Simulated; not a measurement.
## ZrBrN under changes of volume

One of the cells (22.422 Å³/atom); the others are scaled copies at fixed shape and fractional positions:

```
Zr Br N
1.0
     3.61974    0.00000    0.00000
     0.00000    4.11929    0.00000
     0.00000    0.00000    9.02239
Zr Br N
2 2 2
Direct
  0.50000 0.00000 0.90199
  0.00000 0.50000 0.09801
  0.50000 0.50000 0.32986
  0.00000 0.00000 0.67014
  0.50000 0.50000 0.96949
  0.00000 0.00000 0.03051
```

The cell is a database's computed one.

| Quantity | Value |
| --- | --- |
| Program | unnamed code |
| Functional | PBE |
| Potentials or basis | built-in PAW |
| Cutoff | 420 eV (not typed: the program's choice for these potentials) |
| k mesh | 7 × 7 × 3 |
| Occupations | fermi-dirac, width 0.05 eV |
| Spin | no spin polarisation |

```tsv
volume (Å³/atom)	energy over the lowest point (meV/atom)	pressure (GPa)	gap on the mesh (eV)	largest force (eV/Å)
21.076	36.71	8.2	1.83	0.647
21.525	17.62	5.5	1.83	0.409
21.973	5.62	3.1	1.82	0.223
22.422	0.00	0.9	1.82	0.054
22.870	0.17	-1.0	1.81	0.254
23.319	5.55	-2.8	1.80	0.440
23.767	?	?	?	?
```

Problem. What does the run at 23.767 Å³/atom give?

Solution. Energy over the lowest point 15.64 meV/atom; pressure -4.4 GPa; gap on the mesh 1.79 eV; largest force 0.612 eV/Å.

Worked out: A Birch-Murnaghan fit of order 3 (a polynomial in V^(-2/3)) to the other rows has its minimum at 22.63 Å³/atom with B0 = V·E''(V) = 99 GPa and B' = 4.1 at fixed shape and positions, which overstates the stiffness. It gives 15.65 meV/atom at 23.767 Å³/atom, against the run's 15.64, and -dE/dV = -4.4 GPa, against -4.4. 

Energies are extrapolated to zero smearing.

Caveats: odd divisions of the mesh miss points on the zone boundary, where band edges often lie, so the gap on the mesh can be too wide; this functional lacks dispersion, which binds the layers, so the pressure and a relaxed spacing across them are unreliable.

A mesh can miss the band edges. Spin-orbit coupling on Br, Zr is left out.

Time and hardware: 7 timed runs behind this (PBE single point; inputs of 6 atoms) needed 2.6 to 3.9 s of wall time each (median 3.4 s), on 2 threads of AMD EPYC 7B13 (Zen 3). Launch command: `dft run input.yaml --threads 2 --pin off --max-ram 5120MiB --backend cpu --events-out ev --progress --plain --runs-dir out`. The hosts were shared, and the program was a development build.
